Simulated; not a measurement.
# ZrC: energies, forces and stress near the listed structure

Aim: see how energy, forces, stress and gap of ZrC answer to moves of single atoms, further strains and shifts, swapped elements, distortions that keep the symmetry, other functionals. Nothing is relaxed unless a step says so.

Computed with an electronic-structure code (DFT PBE, scalar-relativistic, plane waves, PAW, unless a step's input says otherwise).

### Step 1. The structure to begin with

It takes space group P6_3/mmc (No. 194, hexagonal). The conventional cell has a = 3.391 Å, b = 3.391 Å, c = 5.290 Å, α = 90.00°, β = 90.00°, γ = 120.00°. Zr (site symmetry -6m2) is surrounded by 6 C at 2.36 Å. Around C (site symmetry -3m) lie 6 Zr at 2.36 Å.

Structure file:

```cif
data_structure
_symmetry_space_group_name_H-M 'P 1'
_symmetry_Int_Tables_number 1
_cell_length_a 3.3915
_cell_length_b 3.3915
_cell_length_c 5.2901
_cell_angle_alpha 90.000
_cell_angle_beta 90.000
_cell_angle_gamma 120.000
_cell_volume 52.69
loop_
_atom_site_label
_atom_site_type_symbol
_atom_site_fract_x
_atom_site_fract_y
_atom_site_fract_z
_atom_site_occupancy
Zr1 Zr 0.33333 0.66667 0.25000 1
Zr2 Zr 0.66667 0.33333 0.75000 1
C1 C 0.00000 0.00000 0.00000 1
C2 C 0.00000 0.00000 0.50000 1
```

The structure comes from the Materials Project (structure only).

### Step 2. A distortion of lower symmetry

The change: strain xx, yy, zz, yz, xz, xy = +0.9, -0.7, -1.6, +4.0, +2.3, -1.4 %; atoms moved by 0.10 Å root mean square, at most 0.11 Å.

Contents of input.yaml:

```yaml
crystal:
  lattice:
    - [3.4212873482, -0.0475145826, 0.0783091871]
    - [-1.7517925097, 2.939186067, 0.0783295908]
    - [0.1221473238, 0.21160212, 5.2076339743]
  atoms:
    - { symbol: Zr, position: [0.312190618, 0.6532619329, 0.2395811523] }
    - { symbol: Zr, position: [0.6532619329, 0.312190618, 0.7395811523] }
    - { symbol: C, position: [0.0035026858, 0.0310447632, 0.0104188477] }
    - { symbol: C, position: [0.0310447632, 0.0035026858, 0.5104188477] }
basis:
  ecutwfc: 420
kpoints:
  mp_grid: { grid: [12, 12, 8] }
hamiltonian:
  xc: pbe
scf:
  occupations: { method: gaussian, width: 0.1 }
output:
  forces: true
  stress: true
  eigenvalues: true
```

Standard output, shortened:

```text
Warning: 1 symmetry operations that the atoms keep within the bar at which the run's group was sought (crystal.symmetry.tolerance 1.0e-5, or twice it) were not taken beside the 1 unitary ones that the detection took (of a slab, those that keep its plane). If the more symmetric cell is [...]
Warning: RAYON_NUM_THREADS=1 ignored (pool sized by the plan → 1); use --threads N
[...]
Pseudopotentials: kind: paw
Pseudopotential: Zr, paw, valence charge 12, recommended cutoff 420 eV (normal), Zr.paw
Pseudopotential: C, paw, valence charge 4, recommended cutoff 420 eV (normal), C.paw
Functional definition: PBE
[...]
Crystal: 4 atoms, lattice volume = 51.819 Å³
Basis set: ecut = 420 eV, 1017 PW (Γ), exchange–correlation on 48×48×72 points (8 copies of the dense FFT grid, shifted against one another)
Bands: 20, of which v1, the nominal top of the filled ones, is band 16 counted from 1 (15 counted from 0)
Symmetry: 1 space group operations
Space group: P1 (ITA 1), of the structure as read, at distance tolerance 3.7e-5 Å
k-points: 580 of 1152 (time reversal used)
[...]
SCF iter   1: F=—  HF=-8871.790347 eV  |F-HF|=—  |Δ(HF+E_count)|=         —  Δρ=7.78e-3  dr2=2.29e-2  ethr=1.77e-3  ⟨swp⟩=4.3  Hψ=46516  notcnv=0
[...]
SCF iter   6: F=-8871.786126 eV  HF=-8871.786126 eV  |F-HF|=2.75e-9  |Δ(HF+E_count)|=   9.37e-8  Δρ=4.95e-6  dr2=9.78e-9  ethr=3.13e-10  ⟨swp⟩=5.0  Hψ=45674  notcnv=0
[...]
SCF converged after 6 iterations
Free energy (F): -8871.786126 eV
[...]
E sigma→0 (E₀):  -8871.784528 eV
Entropy (-TS):   -0.003196 eV (-0.799 meV/atom)
Fermi energy:    15.338541 eV
[...]
--- Forces (eV/Å), atoms counted from 1 ---
  atom   1  Zr     0.75698788     1.07944308     0.39372366
  atom   2  Zr     0.55633656     1.19528891     0.39372835
  atom   3  C     -0.19400880    -1.40446392    -0.39369942
  atom   4  C     -1.11932801    -0.87029296    -0.39375298
[...]
--- Stress (GPa, compression-positive) ---
       -0.107256       4.730294      -6.641519
        4.730294       5.353236     -11.505654
       -6.641518     -11.505653      10.749028
  P = ⅓ Tr σ = 5.3317 GPa (53.317 kbar)
--- Band table (eV; the first three rows and the last of 580) ---
  k-point 0: bands = ["-33.0798", "-32.9415", "-11.7233", "-10.9490", "-10.9466", "-10.8530", "-10.8519", "-10.6914", "3.3522", "7.1142", "9.3195", "12.1528", "12.3699", "13.6474", "14.0030", "15.7095", "16.3199", "16.7310", "16.8740", "16.9417"]
[...]
```

Run time: 37 s. Hardware: 1 thread of an x86-64 CPU, shared host; peak memory 0.86 GiB.

### Step 3. A change within the space group

Against the listed cell: strain xx, yy, zz, yz, xz, xy = +6.2, +6.2, +0.2, +0.0, +0.0, +0.0 %.

Contents of input.yaml:

```yaml
crystal:
  lattice:
    - [3.6010016759, 0.0, 0.0]
    - [-1.8005008379, 3.1185589304, 0.0]
    - [0.0, 0.0, 5.2994692943]
  atoms:
    - { symbol: Zr, position: [0.33333333, 0.66666667, 0.25] }
    - { symbol: Zr, position: [0.66666667, 0.33333333, 0.75] }
    - { symbol: C, position: [0.0, 0.0, 0.0] }
    - { symbol: C, position: [0.0, 0.0, 0.5] }
basis:
  ecutwfc: 420
kpoints:
  mp_grid: { grid: [15, 15, 8] }
hamiltonian:
  xc: pbe
scf:
  occupations: { method: gaussian, width: 0.1 }
output:
  forces: true
  stress: true
  eigenvalues: true
```

Standard output, shortened:

```text
Warning: RAYON_NUM_THREADS=1 ignored (pool sized by the plan → 1); use --threads N
[...]
[... 4 set-up lines as earlier in the session ...]
[...]
Crystal: 4 atoms, lattice volume = 59.513 Å³
Basis set: ecut = 420 eV, 1145 PW (Γ), exchange–correlation on 50×50×72 points (8 copies of the dense FFT grid, shifted against one another)
Bands: 20, of which v1, the nominal top of the filled ones, is band 16 counted from 1 (15 counted from 0)
Symmetry: 24 space group operations
Space group: P63/mmc (ITA 194), of the structure as read, at distance tolerance 3.9e-5 Å
k-points: 135 of 1800
[...]
SCF iter   1: F=—  HF=-8871.655306 eV  |F-HF|=—  |Δ(HF+E_count)|=         —  Δρ=5.23e-3  dr2=1.11e-2  ethr=1.77e-3  ⟨swp⟩=4.1  Hψ=10438  notcnv=0
[...]
SCF converged after 6 iterations
Free energy (F): -8871.653777 eV
[...]
E sigma→0 (E₀):  -8871.652142 eV
Entropy (-TS):   -0.003271 eV (-0.818 meV/atom)
Fermi energy:    13.197473 eV
[...]
--- Forces (eV/Å), atoms counted from 1 ---
  atom   1  Zr    -0.00000000    -0.00000000     0.00000000
  atom   2  Zr     0.00000000     0.00000000     0.00000000
  atom   3  C      0.00000000    -0.00000000     0.00000000
  atom   4  C      0.00000000     0.00000000    -0.00000000
[...]
--- Stress (GPa, compression-positive) ---
      -26.263000       0.000000       0.000000
        0.000000     -26.263000       0.000000
        0.000000       0.000000     -14.424243
  P = ⅓ Tr σ = -22.3167 GPa (-223.167 kbar)
--- Band table (eV; the first three rows and the last of 135) ---
  k-point 0: bands = ["-35.8055", "-35.7262", "-14.1366", "-13.7040", "-13.7040", "-13.6126", "-13.6126", "-13.5222", "1.5877", "4.9211", "7.6456", "10.2484", "10.2484", "11.9655", "11.9655", "14.0065", "14.1638", "14.1638", "14.2063", "14.2063"]
[...]
```

It took 5.7 s on 1 thread of an x86-64 CPU, shared host; peak memory 0.46 GiB.

### Step 4. Another functional, on a distorted cell: PBEsol

Against the listed cell: strain xx, yy, zz, yz, xz, xy = -2.9, -2.9, +6.1, +0.0, +0.0, +0.0 %.

Edit input.yaml of step 3 so:

```diff
@@ -2,5 +2,5 @@
   lattice:
-    - [3.6010016759, 0.0, 0.0]
-    - [-1.8005008379, 3.1185589304, 0.0]
-    - [0.0, 0.0, 5.2994692943]
+    - [3.2934626075, 0.0, 0.0]
+    - [-1.6467313038, 2.8522222845, 0.0]
+    - [0.0, 0.0, 5.6132752383]
   atoms:
@@ -15,3 +15,3 @@
 hamiltonian:
-  xc: pbe
+  xc: pbesol
 scf:
@@ -22 +22,2 @@
   eigenvalues: true
+  populations: true
```

Standard output, shortened:

```text
Warning: RAYON_NUM_THREADS=1 ignored (pool sized by the plan → 1); use --threads N
[...]
[... 3 set-up lines as earlier in the session ...]
Functional definition: PBEsol
[...]
Crystal: 4 atoms, lattice volume = 52.729 Å³
Basis set: ecut = 420 eV, 1051 PW (Γ), exchange–correlation on 48×48×80 points (8 copies of the dense FFT grid, shifted against one another)
Bands: 20, of which v1, the nominal top of the filled ones, is band 16 counted from 1 (15 counted from 0)
[... 1 set-up line as earlier in the session ...]
Space group: P63/mmc (ITA 194), of the structure as read, at distance tolerance 3.7e-5 Å
k-points: 135 of 1800
[...]
SCF iter   1: F=—  HF=-8753.542965 eV  |F-HF|=—  |Δ(HF+E_count)|=         —  Δρ=1.48e-2  dr2=1.35e-1  ethr=1.77e-3  ⟨swp⟩=4.5  Hψ=10840  notcnv=0
[...]
Entropy (-TS):   -0.004354 eV (-1.088 meV/atom)
Fermi energy:    14.656201 eV
[...]
--- Forces (eV/Å), atoms counted from 1 ---
  atom   1  Zr     0.00000000     0.00000000     0.00000000
  atom   2  Zr    -0.00000000    -0.00000000     0.00000000
  atom   3  C      0.00000000     0.00000000     0.00000000
  atom   4  C      0.00000000     0.00000000     0.00000000
[...]
--- Stress (GPa, compression-positive) ---
       -2.495187       0.000000       0.000000
        0.000000      -2.495187       0.000000
        0.000000       0.000000     -18.348079
  P = ⅓ Tr σ = -7.7795 GPa (-77.795 kbar)
--- Band table (eV; the first three rows and the last of 135) ---
  k-point 0: bands = ["-33.4930", "-33.4118", "-12.0172", "-11.2976", "-11.2976", "-11.2577", "-11.2390", "-11.2390", "3.1378", "6.4000", "8.9774", "12.4544", "12.4544", "13.9816", "13.9816", "15.1366", "15.9861", "15.9861", "16.3032", "16.8860"]
[...]
--- Löwdin populations: 4 sites ---
  site symbol       q [e]
     0     Zr     11.2833
     1     Zr     11.2833
     2      C      4.6655
     3      C      4.6655
  spilling = 0.003198 (of n_electrons = 32.000000)
```

Run time: 11 s. Hardware: 1 thread of an x86-64 CPU, shared host; peak memory 0.43 GiB.

By site:

```
atom  Löwdin electrons
 Zr1             11.28
 Zr2             11.28
  C3              4.67
  C4              4.67
```

### Step 5. One atom moved

Against the listed cell: atom 1 (Zr) moved by 0.22 Å.

Contents of input.yaml:

```yaml
crystal:
  lattice:
    - [3.3914762718, 0.0, 0.0]
    - [-1.6957381359, 2.9371046077, 0.0]
    - [0.0, 0.0, 5.290053]
  atoms:
    - { symbol: Zr, position: [0.3367300096, 0.6719916421, 0.2924267961] }
    - { symbol: Zr, position: [0.66666667, 0.33333333, 0.75] }
    - { symbol: C, position: [0.0, 0.0, 0.0] }
    - { symbol: C, position: [0.0, 0.0, 0.5] }
basis:
  ecutwfc: 420
kpoints:
  mp_grid: { grid: [12, 12, 8] }
hamiltonian:
  xc: pbe
scf:
  occupations: { method: gaussian, width: 0.1 }
output:
  forces: true
  stress: true
  eigenvalues: true
```

Standard output, shortened:

```text
Warning: RAYON_NUM_THREADS=1 ignored (pool sized by the plan → 1); use --threads N
[...]
[... 4 set-up lines as earlier in the session ...]
[...]
Crystal: 4 atoms, lattice volume = 52.695 Å³
Basis set: ecut = 420 eV, 1049 PW (Γ), exchange–correlation on 48×48×72 points (8 copies of the dense FFT grid, shifted against one another)
Bands: 20, of which v1, the nominal top of the filled ones, is band 16 counted from 1 (15 counted from 0)
[... 2 set-up lines as earlier in the session ...]
k-points: 580 of 1152 (time reversal used)
[...]
SCF converged after 6 iterations
Free energy (F): -8871.875231 eV
[...]
E sigma→0 (E₀):  -8871.872845 eV
Entropy (-TS):   -0.004773 eV (-1.193 meV/atom)
Fermi energy:    14.960884 eV
[...]
--- Forces (eV/Å), atoms counted from 1 ---
  atom   1  Zr    -0.03790239    -0.23272224    -3.90782411
  atom   2  Zr     0.00074168     0.00514769     2.81048419
  atom   3  C      0.01304329     0.08089553     0.28872930
  atom   4  C      0.02411817     0.14668313     0.80858669
[...]
--- Stress (GPa, compression-positive) ---
        1.111241       0.008217       0.069384
        0.008217       1.012705       0.427446
        0.069384       0.427447       0.713620
  P = ⅓ Tr σ = 0.9459 GPa (9.459 kbar)
--- Band table (eV; the first three rows and the last of 580) ---
  k-point 0: bands = ["-33.4499", "-33.3106", "-12.0296", "-11.3185", "-11.3111", "-11.1913", "-11.1881", "-11.0909", "3.1153", "6.7064", "9.0495", "11.7529", "11.7618", "13.9356", "13.9964", "15.6371", "15.9249", "15.9484", "16.8273", "16.8706"]
[...]
```

Run time: 36 s. Hardware: 1 thread of an x86-64 CPU, shared host; peak memory 0.86 GiB.

(Part 1 of 2 ends here.)
